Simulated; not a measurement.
This script for a phonon calculation by finite displacements of Rb, space group Im-3m with the Python package of the program (0.2.0) holds a mistake.

`rb_phonons.py`:
```python
"""Lattice dynamics of Rb in a supercell."""

from pathlib import Path

import dft as az
import numpy as np
from pymatgen.core import Lattice, Structure
from pymatgen.io.ase import AseAtomsAdaptor

pmg_structure = Structure(
    Lattice([[-2.8025, 2.8025, 2.8025], [2.8025, -2.8025, 2.8025], [2.8025, 2.8025, -2.8025]]),
    ["Rb"],
    [
        [0.0, 0.0, 0.0],
    ],
)
crystal = az.Crystal.from_ase(AseAtomsAdaptor.get_atoms(pmg_structure))
path = [
    ("G", (0.0, 0.0, 0.0)),
    ("H", (0.5, -0.5, 0.5)),
    ("N", (0.0, 0.0, 0.5)),
    ("G", (0.0, 0.0, 0.0)),
    ("P", (0.25, 0.25, 0.25)),
    ("H", (0.5, -0.5, 0.5)),
]

# the k mesh has to be a multiple of the supercell
model = (
    crystal.calculation()
    .functional("pbe")
    .pseudopotentials("paw")
    .basis(31 * az.Ry)
    .occupations("fermi_dirac", width=0.1)
    .kpoints(8, 8, 8)
    .phonons("fd", supercell=0, path=[q for _, q in path], intervals=8)
)
done = model.run(runs_dir="phonon_runs")
folder = Path(done.output_folder) / "results"
ph = done.phonons

for mode, w in enumerate(ph.gamma_omega_inv_cm, start=1):
    print(f"Gamma mode {mode:2d}: {w:8.1f} 1/cm  {w / 33.35641:7.3f} THz")
print(f"{ph.n_members} displaced supercells, sum-rule residual {ph.asr_residual_pre_ev_ang2:.1e} eV/A^2")
table = np.loadtxt(folder / "phbands.tsv", comments="#")
n_modes = len(ph.gamma_omega_inv_cm)
omega = table[:, 1 : 1 + n_modes]
print("q distance and wavenumbers (1/cm)")
for row in table[::2]:
    print(f"{row[0]:7.3f}", " ".join(f"{v:7.1f}" for v in row[1 : 1 + n_modes]))
# a negative number stands for an imaginary frequency
print(f"lowest {omega.min():.1f}, highest {omega.max():.1f} 1/cm on the path;", "unstable" if omega.min() < -10 else "no imaginary branch")
```

```console
$ python rb_phonons.py
Traceback (most recent call last):
  File "rb_phonons.py", line 37, in <module>
    done = model.run(runs_dir="phonon_runs")
  ...
dft.RefusalError: YAML parse error: error: line 23 column 15: invalid value: integer `0`, expected a nonzero u8
  --> <input>:23:15
   |
21 | phonons:
22 |   method: fd
23 |   supercell: [0, 0, 0]
   |               ^ invalid value: integer `0`, expected a nonzero u8
24 |   qpath:
25 |     path:
   |
```
(Library frames cut from the traceback.)

What is wrong, and how is it mended?

The fault: supercell of zero. The change:

```diff
--- before
+++ after
@@ -34,3 +34,3 @@
     .kpoints(8, 8, 8)
-    .phonons("fd", supercell=0, path=[q for _, q in path], intervals=8)
+    .phonons("fd", supercell=2, path=[q for _, q in path], intervals=8)
 )
```

After the fix:

```console
$ python rb_phonons.py
Gamma mode  1:      0.0 1/cm    0.000 THz
Gamma mode  2:      0.0 1/cm    0.000 THz
Gamma mode  3:      0.0 1/cm    0.000 THz
1 displaced supercells, sum-rule residual 1.1e-04 eV/A^2
q distance and wavenumbers (1/cm)
  0.000     0.0     0.0     0.0
  0.280    16.8    16.8    21.5
  0.560    31.7    31.7    36.9
  0.841    42.3    42.3    44.3
  1.121    46.1    46.1    46.1
  1.319    42.7    44.2    46.7
  1.517    33.3    39.2    48.2
  1.715    19.7    33.5    49.7
  1.914     9.5    30.8    50.2
  2.112     8.8    28.5    46.4
  2.310     6.7    21.8    35.5
  2.508     3.6    11.8    19.2
  2.706     0.0     0.0     0.0
  2.949     9.4     9.4    24.1
  3.192    18.7    18.7    40.5
  3.434    27.7    27.7    44.3
  3.677    35.4    35.4    35.4
  3.920    22.1    41.0    41.0
  4.163    25.9    44.3    44.3
  4.405    40.0    45.7    45.7
  4.648    46.1    46.1    46.1
lowest 0.0, highest 50.2 1/cm on the path; no imaginary branch
```

What to keep in mind:
- The cell isn't relaxed first, so the values belong to this volume.
- Of the deposited cell: the entry's cell lengths or inner coordinates differ somewhat from later room-temperature determinations.
- The structure is taken as given and the supercell is small; imaginary modes can come from an unrelaxed or unstable start. Phonons of metals also depend on mesh and smearing.
- Run time: 35 s on 1 thread of Arm Neoverse V2, on a shared host, peak memory 1.1 GiB.
